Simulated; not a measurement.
# DyInRh: one candidate of a structure search

The task: take a trial cell of DyInRh to zero force and stress.

Method: DFT PBE, scalar-relativistic, plane waves, PAW; 4f electrons in the core of a trivalent norm-conserving potential.

### 1 The structure to begin with

Symmetry: P-6m2, No. 187, hexagonal system. Conventional cell: a = 4.216 Å, b = 4.216 Å, c = 4.292 Å, α = 90.00°, β = 90.00°, γ = 120.00°. Around Dy (site symmetry -6m2) lie 6 Rh at 3.25 Å and 6 In at 3.25 Å. Around In (site symmetry -6m2) lie 3 Rh at 2.43 Å. Rh (site symmetry -6m2) is surrounded by 3 In at 2.43 Å.

As a file:

```cif
data_structure
_symmetry_space_group_name_H-M 'P 1'
_symmetry_Int_Tables_number 1
_cell_length_a 4.2161
_cell_length_b 4.2161
_cell_length_c 4.2919
_cell_angle_alpha 90.000
_cell_angle_beta 90.000
_cell_angle_gamma 120.000
_cell_volume 66.07
loop_
_atom_site_label
_atom_site_type_symbol
_atom_site_fract_x
_atom_site_fract_y
_atom_site_fract_z
_atom_site_occupancy
Dy1 Dy 0.66667 0.33333 0.00000 1
In1 In 0.00000 0.00000 0.50000 1
Rh1 Rh 0.33333 0.66667 0.50000 1
```

A structure generator made this guess: species swapped into a database cell of CeSiNi (P-6m2, No. 187), with Dy on the Ce sites, Rh on the Si sites and In on the Ni sites. Its size is a rough estimate.

### 2 Probe: one point on a coarse mesh

File input.yaml:

```yaml
crystal:
  lattice:
    - [4.21612813, 0.0, 0.0]
    - [-2.10806406, 3.65127406, 0.0]
    - [0.0, 0.0, 4.29187551]
  atoms:
    - { symbol: Dy, position: [0.66666667, 0.33333333, 0.0] }
    - { symbol: In, position: [0.0, 0.0, 0.5] }
    - { symbol: Rh, position: [0.33333333, 0.66666667, 0.5] }
basis:
  ecutwfc: 630
kpoints:
  mp_grid: { grid: [6, 6, 4] }
hamiltonian:
  xc: pbe
  pseudopotentials:
    kind: paw
    paw: { Dy: "pseudopotentials/pbe/nc/lanthanide_3plus/Dy.nc.paw" }
scf:
  occupations: { method: gaussian, width: 0.1 }
  lower_state_search: "off"
output:
  forces: true
  stress: true
  eigenvalues: true
```

Started as:

```console
$ dft run input.yaml --threads 1 --pin off --max-ram 2560MiB --backend cpu --events-out ev --progress --plain --runs-dir out
```

The program printed (excerpt; [...] marks lines left out):

```text
[...]
SCF converged after 9 iterations
Free energy (F): -13182.614975 eV
[...]
E sigma→0 (E₀):  -13182.607448 eV
Entropy (-TS):   -0.015053 eV (-5.018 meV/atom)
Fermi energy:    13.685286 eV
[...]
--- Forces (eV/Å), atoms counted from 1 ---
  atom   1  Dy     0.00000000    -0.00000000     0.00000000
  atom   2  In     0.00000000     0.00000000     0.00000000
  atom   3  Rh    -0.00000000     0.00000000     0.00000000
[...]
--- Stress (GPa, compression-positive) ---
       19.433559       0.000000       0.000000
        0.000000      19.433559       0.000000
        0.000000       0.000000      -3.748875
  P = ⅓ Tr σ = 11.7061 GPa (117.061 kbar)
--- Band table (eV; the first three rows and the last of 21) ---
  k-point 0: bands = ["-64.1684", "-34.2603", "-32.2057", "-32.2057", "-31.9883", "-9.9870", "-9.9870", "-9.9579", "-0.6796", "-0.5632", "-0.5632", "-0.5566", "-0.5566", "5.4343", "10.4673", "10.4673", "10.8160", "11.7751", "11.7751", "14.5584", "14.5584", "14.7091", "14.7424", "16.9340", [...]
[...]
```

It took 13 s on 1 thread of Intel Xeon at 2.50GHz (Skylake/Cascade Lake), shared host; peak memory 0.36 GiB.

Read-out: pressure 11.7 GPa, largest force 0.00 eV/Å, gap on this mesh none (metal). A cheap, loose relaxation comes first.

### 3 Rough relaxation on the coarse mesh

input.yaml, as its differences from that of step 2:

```diff
@@ -25 +25,6 @@
   eigenvalues: true
+relax:
+  adjacent_minimum: "off"
+  f_tol: 0.04
+  max_steps: 70
+  cell: { stress_tol: 0.4 }
```

Started as:

```console
$ dft run input.yaml --threads 1 --pin off --max-ram 2560MiB --backend cpu --events-out ev --progress --plain --runs-dir out
```

The program printed:

```text
Warning: RAYON_NUM_THREADS=1 ignored (pool sized by the plan → 1); use --threads N
Dy: read from a norm-conserving record beside PAW files; such a site has no one-centre terms, and under a hybrid no exact exchange with its core (scaled_semilocal), whatever hamiltonian.pseudopotentials.frozen_core_exchange says
Engine: dft, x86_64-unknown-linux-gnu
Pseudopotentials: kind: paw
Pseudopotential: Dy, nc, valence charge 11, recommended cutoff 625.861884 eV (normal), <dir>
Pseudopotential: In, paw, valence charge 13, recommended cutoff 420 eV (normal), In.paw
Pseudopotential: Rh, paw, valence charge 17, recommended cutoff 420 eV (normal), Rh.paw
Functional definition: PBE
  parameter kappa = 0.804
  parameter beta = 0.06672455060314922
  exchange = pbe_x(kappa = kappa, mu = beta*pi^2/3)
  correlation = pbe_c(beta = beta)
Crystal: 3 atoms, lattice volume = 66.070 Å³
Basis set: ecut = 630 eV, 2411 PW (Γ), exchange–correlation on 72×72×72 points (8 copies of the dense FFT grid, shifted against one another)
Bands: 25, of which v1, the nominal top of the filled ones, is band 21 counted from 1 (20 counted from 0)
Symmetry: 12 space group operations
Space group: P-6m2 (ITA 187), of the structure as read, at distance tolerance 4.0e-5 Å
k-points: 21 of 144 (time reversal used)
Non-local potential: Dy, projectors of the file, l = 0: 2, l = 1: 2, l = 2: 2, l = 3: 1
Non-local potential: In, projectors of the file, l = 0: 2, l = 1: 2, l = 2: 2, l = 3: 2
Non-local potential: Rh, projectors of the file, l = 0: 3, l = 1: 2, l = 2: 2, l = 3: 1
PAW form: soft (Blöchl's): semilocal exchange-correlation on the pseudo side does not see the compensation charge
PAW one-centre angular grid: In, 590 points (default); XC on 64 Gauss nodes
PAW one-centre angular grid: Rh, 590 points (default); XC on 64 Gauss nodes
Initial density: superposition of atomic densities (chi_scale 0.1, normalization cell, long waves kept (reshape's long-wave potential 0.00 eV rms))
Initial wavefunctions: pseudopotential atomic-orbital guess
Functional: x = pbe(κ = 0.804, μ = 0.2195149727645171), c = pbe(β = 0.06672455060314922)
SCF iter   1: F=—  HF=-13185.671787 eV  |F-HF|=—  |Δ(HF+E_count)|=         —  Δρ=1.63e-1  dr2=2.99e1  ethr=3.10e-3  ⟨swp⟩=5.6  Hψ=2336  notcnv=0
preconditioner: auto → Kerker (q_TF=auto, 2.520 Å⁻¹)  [metal: Δε(μ)=0.027 eV  Ē_g=12.334 eV  σ=0.100 eV  W_gap=0.15  n_scr=20 (ndim 8)  ℏωp=25.4 eV  f_vac=0.000  D(μ)=4.34/eV (n_scr^D=58)]
SCF iter   2: F=—  HF=-13183.115212 eV  |F-HF|=—  |Δ(HF+E_count)|=    2.56e0  Δρ=6.54e-2  dr2=4.58e0  ethr=3.10e-3  ⟨swp⟩=3.4  Hψ=1335  notcnv=0  defer=4
SCF iter   3: F=—  HF=-13182.625452 eV  |F-HF|=—  |Δ(HF+E_count)|=   4.90e-1  Δρ=1.09e-2  dr2=1.07e-1  ethr=3.10e-3  ⟨swp⟩=3.0  Hψ=902  notcnv=0  defer=4
SCF iter   4: F=—  HF=-13182.616007 eV  |F-HF|=—  |Δ(HF+E_count)|=   9.45e-3  Δρ=1.97e-3  dr2=3.80e-3  ethr=2.60e-4  ⟨swp⟩=2.1  Hψ=849  notcnv=0  defer=8
SCF iter   5: F=—  HF=-13182.615116 eV  |F-HF|=—  |Δ(HF+E_count)|=   8.90e-4  Δρ=6.52e-4  dr2=5.78e-4  ethr=9.27e-6  ⟨swp⟩=3.0  Hψ=1014  notcnv=0  defer=8
SCF iter   6: F=—  HF=-13182.614972 eV  |F-HF|=—  |Δ(HF+E_count)|=   1.45e-4  Δρ=1.40e-4  dr2=1.94e-5  ethr=1.41e-6  ⟨swp⟩=2.9  Hψ=935  notcnv=0  defer=8
SCF iter   7: F=—  HF=-13182.614975 eV  |F-HF|=—  |Δ(HF+E_count)|=   3.12e-6  Δρ=3.88e-5  dr2=1.74e-6  ethr=4.73e-8  ⟨swp⟩=2.9  Hψ=943  notcnv=0  defer=8
SCF iter   8: F=—  HF=-13182.614975 eV  |F-HF|=—  |Δ(HF+E_count)|=   9.76e-8  Δρ=1.32e-5  dr2=1.40e-7  ethr=4.24e-9  ⟨swp⟩=2.2  Hψ=841  notcnv=0  defer=8
SCF iter   9: F=-13182.614975 eV  HF=-13182.614975 eV  |F-HF|=8.96e-9  |Δ(HF+E_count)|=   2.07e-8  Δρ=3.15e-6  dr2=1.23e-8  ethr=2.44e-10  ⟨swp⟩=11.0  Hψ=2697  notcnv=0
SCF 1 converged in 9 iterations: F = -13182.614975 eV  dr2 = 1.23e-8
relax step   1: F+E_penalty+E_count = -13182.61497467 eV  Δ(F+E_penalty+E_count) = +0.000e0 eV  max|allowed force component| = 1.234e-16 eV/Å  Δτ_max = 0.0000 Å  P = +11.706 GPa  Ω = 66.070 Å³  (9 SCF iters, dr2 threshold 1.00e-7 eV, accepted)
Crystal: 3 atoms, lattice volume = 70.956 Å³
Basis set: ecut = 630 eV, 2555 PW (Γ), exchange–correlation on 72×72×72 points (8 copies of the dense FFT grid, shifted against one another)
Initial density: handed on by an earlier stage of this run
Initial wavefunctions: those handed on with the density
iter 1 solved again at ethr=2.11e-4 eV; its pass at ethr=3.10e-3 eV (dr2=8.64e-2 eV) is discarded
SCF iter   1: F=—  HF=-13183.127727 eV  |F-HF|=—  |Δ(HF+E_count)|=         —  Δρ=7.74e-3  dr2=8.70e-2  ethr=2.11e-4  ⟨swp⟩=1.9  Hψ=3823  notcnv=0
preconditioner: auto → Kerker (q_TF=auto, 2.490 Å⁻¹)  [metal: Δε(μ)=0.048 eV  Ē_g=12.496 eV  σ=0.100 eV  W_gap=0.26  n_scr=20 (ndim 8)  ℏωp=24.5 eV  f_vac=0.000  D(μ)=2.32/eV (n_scr^D=20)]
SCF iter   2: F=—  HF=-13183.117572 eV  |F-HF|=—  |Δ(HF+E_count)|=   1.02e-2  Δρ=3.44e-3  dr2=1.86e-2  ethr=2.11e-4  ⟨swp⟩=1.4  Hψ=548  notcnv=0
SCF iter   3: F=—  HF=-13183.115561 eV  |F-HF|=—  |Δ(HF+E_count)|=   2.01e-3  Δρ=1.28e-3  dr2=1.36e-3  ethr=4.53e-5  ⟨swp⟩=2.7  Hψ=754  notcnv=0
SCF iter   4: F=—  HF=-13183.115533 eV  |F-HF|=—  |Δ(HF+E_count)|=   2.85e-5  Δρ=7.68e-4  dr2=6.80e-4  ethr=3.32e-6  ⟨swp⟩=3.1  Hψ=950  notcnv=0
SCF iter   5: F=—  HF=-13183.115453 eV  |F-HF|=—  |Δ(HF+E_count)|=   7.93e-5  Δρ=1.51e-4  dr2=2.89e-5  ethr=1.66e-6  ⟨swp⟩=1.8  Hψ=603  notcnv=0
SCF iter   6: F=—  HF=-13183.115449 eV  |F-HF|=—  |Δ(HF+E_count)|=   4.69e-6  Δρ=4.68e-5  dr2=2.52e-6  ethr=7.04e-8  ⟨swp⟩=2.5  Hψ=848  notcnv=0
SCF iter   7: F=-13183.115448 eV  HF=-13183.115449 eV  |F-HF|=2.26e-7  |Δ(HF+E_count)|=   1.56e-7  Δρ=1.65e-5  dr2=2.76e-7  ethr=7.32e-10  ⟨swp⟩=7.3  Hψ=3101  notcnv=0
SCF 2 converged in 7 iterations: F = -13183.115448 eV  dr2 = 2.76e-7
relax step   2: F+E_penalty+E_count = -13183.11544834 eV  Δ(F+E_penalty+E_count) = -5.005e-1 eV  max|allowed force component| = 7.209e-17 eV/Å  Δτ_max = 0.0000 Å  P = +0.450 GPa  Ω = 70.956 Å³  energy of the carried Pulay correction = -1.571e-3 eV  (7 SCF iters, dr2 threshold 3.00e-7 eV, accepted)
Crystal: 3 atoms, lattice volume = 69.579 Å³
Basis set: ecut = 630 eV, 2495 PW (Γ), exchange–correlation on 72×72×72 points (8 copies of the dense FFT grid, shifted against one another)
iter 1 solved again at ethr=2.01e-4 eV; its pass at ethr=3.10e-3 eV (dr2=8.24e-2 eV) is discarded
SCF iter   1: F=—  HF=-13183.292094 eV  |F-HF|=—  |Δ(HF+E_count)|=         —  Δρ=8.28e-3  dr2=8.17e-2  ethr=2.01e-4  ⟨swp⟩=2.0  Hψ=3619  notcnv=0
preconditioner: auto → Kerker (q_TF=auto, 2.498 Å⁻¹)  [metal: Δε(μ)=0.088 eV  Ē_g=12.420 eV  σ=0.100 eV  W_gap=0.40  n_scr=20 (ndim 8)  ℏωp=24.8 eV  f_vac=0.000  D(μ)=2.71/eV (n_scr^D=20)]
SCF iter   2: F=—  HF=-13183.283251 eV  |F-HF|=—  |Δ(HF+E_count)|=   8.84e-3  Δρ=3.47e-3  dr2=1.56e-2  ethr=1.99e-4  ⟨swp⟩=1.5  Hψ=579  notcnv=0
SCF iter   3: F=—  HF=-13183.281123 eV  |F-HF|=—  |Δ(HF+E_count)|=   2.13e-3  Δρ=7.93e-4  dr2=5.08e-4  ethr=3.80e-5  ⟨swp⟩=2.1  Hψ=709  notcnv=0
SCF iter   4: F=—  HF=-13183.281000 eV  |F-HF|=—  |Δ(HF+E_count)|=   1.22e-4  Δρ=3.01e-4  dr2=1.01e-4  ethr=1.24e-6  ⟨swp⟩=2.9  Hψ=1004  notcnv=0
SCF iter   5: F=—  HF=-13183.280990 eV  |F-HF|=—  |Δ(HF+E_count)|=   1.05e-5  Δρ=1.20e-4  dr2=1.35e-5  ethr=2.47e-7  ⟨swp⟩=2.6  Hψ=710  notcnv=0
SCF iter   6: F=—  HF=-13183.280988 eV  |F-HF|=—  |Δ(HF+E_count)|=   1.46e-6  Δρ=2.84e-5  dr2=7.90e-7  ethr=3.30e-8  ⟨swp⟩=2.9  Hψ=741  notcnv=0
SCF iter   7: F=-13183.280988 eV  HF=-13183.280988 eV  |F-HF|=2.28e-8  |Δ(HF+E_count)|=   6.56e-8  Δρ=6.91e-6  dr2=4.60e-8  ethr=7.32e-10  ⟨swp⟩=8.4  Hψ=2477  notcnv=0
SCF 3 converged in 7 iterations: F = -13183.280988 eV  dr2 = 4.60e-8
relax step   3: F+E_penalty+E_count = -13183.28098830 eV  Δ(F+E_penalty+E_count) = -1.655e-1 eV  max|allowed force component| = 2.467e-17 eV/Å  Δτ_max = 0.0000 Å  P = -0.019 GPa  Ω = 69.579 Å³  energy of the carried Pulay correction = -1.098e-3 eV  (7 SCF iters, dr2 threshold 3.00e-7 eV, accepted)
[... from here on, the SCF cycles and remarks between the steps are left out ...]
relax step   4: F+E_penalty+E_count = -13183.40027403 eV  Δ(F+E_penalty+E_count) = -1.193e-1 eV  max|allowed force component| = 1.316e-16 eV/Å  Δτ_max = 0.0000 Å  P = +0.062 GPa  Ω = 67.826 Å³  energy of the carried Pulay correction = -4.926e-4 eV  (6 SCF iters, dr2 threshold 3.00e-7 eV, accepted)
relax step   5: F+E_penalty+E_count = -13183.49371306 eV  Δ(F+E_penalty+E_count) = -9.344e-2 eV  max|allowed force component| = 8.943e-17 eV/Å  Δτ_max = 0.0000 Å  P = +0.094 GPa  Ω = 65.951 Å³  energy of the carried Pulay correction = +1.691e-4 eV  (7 SCF iters, dr2 threshold 3.00e-7 eV, accepted)
relax step   6: F+E_penalty+E_count = -13183.55362456 eV  Δ(F+E_penalty+E_count) = -5.991e-2 eV  max|allowed force component| = 7.247e-17 eV/Å  Δτ_max = 0.0000 Å  P = +0.441 GPa  Ω = 63.954 Å³  energy of the carried Pulay correction = +8.911e-4 eV  (8 SCF iters, dr2 threshold 3.00e-7 eV, accepted)
relax step   7: F+E_penalty+E_count = -13183.55528596 eV  Δ(F+E_penalty+E_count) = -1.661e-3 eV  max|allowed force component| = 6.862e-17 eV/Å  Δτ_max = 0.0000 Å  P = +0.200 GPa  Ω = 63.729 Å³  energy of the carried Pulay correction = +9.771e-4 eV  (6 SCF iters, dr2 threshold 3.00e-7 eV, accepted)
relax step   8: F+E_penalty+E_count = -13183.57202013 eV  Δ(F+E_penalty+E_count) = -1.673e-2 eV  max|allowed force component| = 6.785e-17 eV/Å  Δτ_max = 0.0000 Å  P = +0.534 GPa  Ω = 63.729 Å³  stress off target by 6.46e-1 GPa  SCF on the basis re-selected at this cell (its energy is not comparable with the rows above)  (6 SCF iters)
relax step   9: F+E_penalty+E_count = -13183.57111127 eV  Δ(F+E_penalty+E_count) = +9.089e-4 eV  max|allowed force component| = 9.098e-17 eV/Å  Δτ_max = 0.0000 Å  P = -0.725 GPa  Ω = 64.590 Å³  energy of the carried Pulay correction = -3.100e-4 eV  (7 SCF iters, dr2 threshold 3.00e-7 eV, rejected (line search))
relax step  10: F+E_penalty+E_count = -13183.57248247 eV  Δ(F+E_penalty+E_count) = -4.623e-4 eV  max|allowed force component| = 2.698e-17 eV/Å  Δτ_max = 0.0000 Å  P = +0.005 GPa  Ω = 64.051 Å³  energy of the carried Pulay correction = -1.164e-4 eV  (8 SCF iters, accepted)
iter 1 solved again at ethr=1.86e-7 eV; its pass at ethr=3.10e-3 eV (dr2=7.62e-5 eV) is discarded
SCF iter   1: F=—  HF=-13183.572514 eV  |F-HF|=—  |Δ(HF+E_count)|=         —  Δρ=1.35e-4  dr2=1.65e-7  ethr=1.86e-7  ⟨swp⟩=5.1  Hψ=4421  notcnv=0
preconditioner: auto → Kerker (q_TF=auto, 2.533 Å⁻¹)  [metal: Δε(μ)=0.067 eV  Ē_g=12.592 eV  σ=0.100 eV  W_gap=0.36  n_scr=20 (ndim 8)  ℏωp=25.8 eV  f_vac=0.000  D(μ)=3.20/eV (n_scr^D=26)]
SCF iter   2: F=—  HF=-13183.572569 eV  |F-HF|=—  |Δ(HF+E_count)|=   5.50e-5  Δρ=6.84e-5  dr2=4.26e-8  ethr=4.02e-10  ⟨swp⟩=3.3  Hψ=1250  notcnv=0
iter 3 did not close the SCF: its close was put off for the readings that it lacked (scf_convergence_deferred on its scf_iter line)
SCF iter   3: F=-13183.572586 eV  HF=-13183.572586 eV  |F-HF|=1.65e-9  |Δ(HF+E_count)|=   1.75e-5  Δρ=1.22e-6  dr2=4.03e-10  ethr=1.04e-10  ⟨swp⟩=2.0  Hψ=702  notcnv=0
iter 4 did not close the SCF: its close was put off for the readings that it lacked (scf_convergence_deferred on its scf_iter line)
SCF iter   4: F=-13183.572586 eV  HF=-13183.572586 eV  |F-HF|=1.82e-11  |Δ(HF+E_count)|=   1.94e-9  Δρ=3.27e-7  dr2=2.66e-11  ethr=1.00e-12  ⟨swp⟩=3.1  Hψ=1100  notcnv=0
iter 5 did not close the SCF: its close was put off for the readings that it lacked (scf_convergence_deferred on its scf_iter line)
SCF iter   5: F=-13183.572586 eV  HF=-13183.572586 eV  |F-HF|=3.64e-12  |Δ(HF+E_count)|=  3.64e-12  Δρ=1.22e-7  dr2=5.81e-12  ethr=1.00e-12  ⟨swp⟩=1.3  Hψ=548  notcnv=0
iter 6 did not close the SCF: its close was put off for the readings that it lacked (scf_convergence_deferred on its scf_iter line)
SCF iter   6: F=-13183.572586 eV  HF=-13183.572586 eV  |F-HF|=1.82e-12  |Δ(HF+E_count)|=  1.82e-12  Δρ=3.25e-8  dr2=4.78e-13  ethr=1.00e-12  ⟨swp⟩=1.2  Hψ=546  notcnv=0
SCF iter   7: F=-13183.572586 eV  HF=-13183.572586 eV  |F-HF|=1.82e-12  |Δ(HF+E_count)|=  1.82e-12  Δρ=1.81e-8  dr2=1.81e-13  ethr=1.00e-12  ⟨swp⟩=4.2  Hψ=2024  notcnv=0
SCF 11 converged in 7 iterations: F = -13183.572586 eV  dr2 = 1.81e-13
relax step  11: F+E_penalty+E_count = -13183.57258626 eV  Δ(F+E_penalty+E_count) = -1.038e-4 eV  max|allowed force component| = 2.621e-17 eV/Å  Δτ_max = 0.0000 Å  P = +0.009 GPa  Ω = 64.051 Å³  stress off target by 1.69e-2 GPa  SCF on the basis re-selected at this cell (its energy is not comparable with the rows above)  (7 SCF iters)
basis re-selected at this cell: Δ(F+E_penalty+E_count) = -1.038e-4 eV, ΔP = +0.004 GPa vs the last step (what re-selecting the basis moved, of the pressure what is left beyond the Pulay correction that the steps carried, after the strain that the cell walked since its last selection, with what the two solves' SCF thresholds leave and, on support functions, any second-order correction that the steps lacked; it is no measure of the basis error at this ecutwfc). This SCF's stress stands 1.69e-2 GPa from its target on what of the cell is left free (relax.cell.stress_tol is 4.00e-1 GPa) and its largest allowed force component is 2.62e-17 eV/Å (relax.f_tol is 4.00e-2 eV/Å): within both
SCF converged after 7 iterations
Free energy (F): -13183.572586 eV
Harris-Foulkes:  -13183.572586 eV  (|F-HF|=1.82e-12)
Internal energy: -13183.556576 eV  (E = F + TS)
E sigma→0 (E₀):  -13183.564581 eV
Entropy (-TS):   -0.016011 eV (-5.337 meV/atom)
Fermi energy:    13.981778 eV
--- Per-component energies (eV) ---
  E_band       = -269.267104
  E_kinetic    = 1106.824960
  E_local      = -3681.520730  (includes V_loc(G=0)·N_el)
  E_nonlocal   = 746.376136
  E_hartree    = 1357.216257
  E_xc         = -736.489648
  E_vxc        = -580.674364  (∫ρ·V_xc dr)
  E_paw        = -7741.785015  (= ΣΔE_a)
  E_vpaw       = -574.705829  (= ΣTr[D̂ρ^β])
  E_aug_tail   = 0.000212  (compensation charges beyond the density's cutoff)
  E_ewald      = -4234.178748
  E_smearing   = -0.016011  (= −TS)
  E_closure    = -0.000000  (closes the sum)
  Σ components = -13183.572586   (vs F -13183.572586, Δ=0.00e0)
--- Forces (eV/Å), atoms counted from 1 ---
  atom   1  Dy     0.00000000     0.00000000     0.00000000
  atom   2  In    -0.00000000    -0.00000000     0.00000000
  atom   3  Rh     0.00000000    -0.00000000     0.00000000
  max |Σ_I F_I| component: 3.93e-17 eV/Å
--- Stress (GPa, compression-positive) ---
        0.016912      -0.000000       0.000000
        0.000000       0.016912       0.000000
        0.000000       0.000000      -0.007541
  P = ⅓ Tr σ = 0.0088 GPa (0.088 kbar)
--- Band table (eV; the first three rows and the last of 21) ---
  k-point 0: bands = ["-63.7820", "-33.4238", "-31.6895", "-31.6895", "-31.6815", "-9.2364", "-9.2364", "-8.9402", "-0.3961", "-0.1098", "-0.1098", "-0.0965", "-0.0965", "5.8610", "11.1385", "11.1385", "11.2447", "12.7984", "12.7984", "13.9251", "13.9251", "14.0226", "17.4670", "18.5717", "18.5717"]
  k-point 1: bands = ["-63.7811", "-33.4032", "-31.6992", "-31.6878", "-31.6878", "-9.2858", "-9.1961", "-9.1961", "-0.2289", "-0.1786", "-0.1786", "-0.1008", "-0.1008", "6.8616", "11.0429", "11.0429", "11.7214", "12.1465", "12.1465", "14.9414", "15.0674", "15.0674", "16.8509", "16.8509", "17.0385"]
  k-point 2: bands = ["-63.7801", "-33.3826", "-31.7169", "-31.6861", "-31.6861", "-9.6093", "-9.1552", "-9.1552", "-0.2422", "-0.2422", "-0.1094", "-0.1094", "-0.0613", "8.9074", "10.4680", "10.9848", "10.9848", "11.6045", "11.6045", "14.1848", "16.0559", "16.0559", "17.3461", "17.3461", "18.3214"]
  k-point 20: bands = ["-63.7801", "-33.3807", "-31.7186", "-31.6867", "-31.6863", "-9.5973", "-9.1750", "-9.1738", "-0.2604", "-0.2193", "-0.1100", "-0.1079", "-0.0492", "9.3808", "10.7414", "11.0209", "11.5411", "12.3745", "12.4438", "13.4405", "14.3089", "14.4245", "14.6522", "17.8551", "18.5688"]
--- Relaxed structure (9 steps of the walk, 8 accepted, 2 SCFs on fresh bases) ---
  F+E_penalty+E_count = -13183.57258626 eV   max|allowed force component| = 2.621e-17 eV/Å   (the final SCF, on the basis selected at the relaxed cell)
  cell:  # Å, volume = 64.0513 Å³
    - [4.71867364554762, -3.2308408401327964e-9, 0.0]
    - [-2.3593368199758196, 4.086491250827787, 0.0]
    - [0.0, 0.0, 3.3216790172826847]
  atoms:
    - { symbol: Dy, position: [0.6666666666666666, 0.33333333333333326, 0.0] }
    - { symbol: In, position: [2.9466813443198427e-34, -8.571353713264789e-35, 0.49999999999999994] }
    - { symbol: Rh, position: [0.33333333333333326, 0.6666666666666664, 0.49999999999999994] }
```

Run time: 2.5 min. Hardware: 1 thread of Intel Xeon at 2.50GHz (Skylake/Cascade Lake), shared host; peak memory 0.39 GiB.

Step by step:

| step | energy from step 1 (eV/cell) | largest force component (eV/Å) | pressure (GPa) | volume (Å³) |
| --- | --- | --- | --- | --- |
| 1 | 0.0000 | 0.0000 | 11.71 | 66.07 |
| 2 | -0.5005 | 0.0000 | 0.45 | 70.96 |
| 3 | -0.6660 | 0.0000 | -0.02 | 69.58 |
| 4 | -0.7853 | 0.0000 | 0.06 | 67.83 |
| 5 | -0.8787 | 0.0000 | 0.09 | 65.95 |
| 6 | -0.9387 | 0.0000 | 0.44 | 63.95 |
| 7 | -0.9403 | 0.0000 | 0.20 | 63.73 |
| 8 | -0.9570 | 0.0000 | 0.53 | 63.73 |
| 9 | -0.9561 | 0.0000 | -0.73 | 64.59 |
| 10 | -0.9575 | 0.0000 | 0.00 | 64.05 |
| 11 | -0.9576 | 0.0000 | 0.01 | 64.05 |

Step 1 is the start. Steps 8, 11 each repeat the geometry before them on a plane-wave basis chosen anew, so the energy can jump there without any move. Step 9 was tried and not accepted.

|  | before | after | change |
| --- | --- | --- | --- |
| a (Å) | 4.216 | 4.719 | +11.9 % |
| b (Å) | 4.216 | 4.719 | +11.9 % |
| c (Å) | 4.292 | 3.322 | -22.6 % |
| volume (Å³/atom) | 22.02 | 21.35 | -3.1 % |
| shortest distance (Å) | 2.434 | 2.724 | +11.9 % |
| space group (0.01 Å) | P-6m2 | P-6m2 | same |

The run keeps the 12 symmetry operations of the start, so it could not have lowered the symmetry.

[end of part 1 of 3]
